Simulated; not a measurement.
## Cu3O2: the effect of functional

The system is Cu3O2.

```xyz
5
Lattice="-2.0230 2.0230 3.6736 2.0230 -2.0230 3.6736 2.0230 2.0230 -3.6736" Properties=species:S:1:pos:R:3 pbc="T T T"
Cu    0.0000    0.0000    0.0000
Cu    0.0000    2.0230    1.8368
Cu    2.0230    0.0000    1.8368
O     0.0000    2.0230    0.0000
O     2.0230    0.0000    0.0000
```

The cell comes from a database or a generator and needn't be the stable form of this composition.

Alike in all runs:

```yaml
Program: an electronic-structure code
Task: band structure
Potentials_or_basis: all-electron LAPW, scalar-relativistic
Cutoff: 462 eV
Basis_error_allowed: 0.002 eV/atom
k_mesh: 9 × 9 × 9
Occupations: fermi-dirac, width 0.05 eV
Spin: no spin polarisation
```

Task: One run gave: pressure 0.7 GPa. Which functional did it use?
A. PBE
B. PBEsol
C. LDA

Result: A.

| functional | pressure (GPa) |
| --- | --- |
| PBEsol | -6.2 |
| LDA | -11.6 |
| PBE | 0.7 |

Caveats: an odd number of electrons without spin polarisation forces a metal; a magnetic or distorted state may lie lower; the run has no spin polarisation.

Not every run made on this cell is shown here.

Wall-clock times with 5 atoms in the input: LDA band structure, 28 s; PBEsol band structure, 29 s; PBE band structure, 29 s. They ran on 4 threads of Arm Neoverse V2. Each time covers all that its run computed. The hosts were shared with other jobs. The program was a development build.
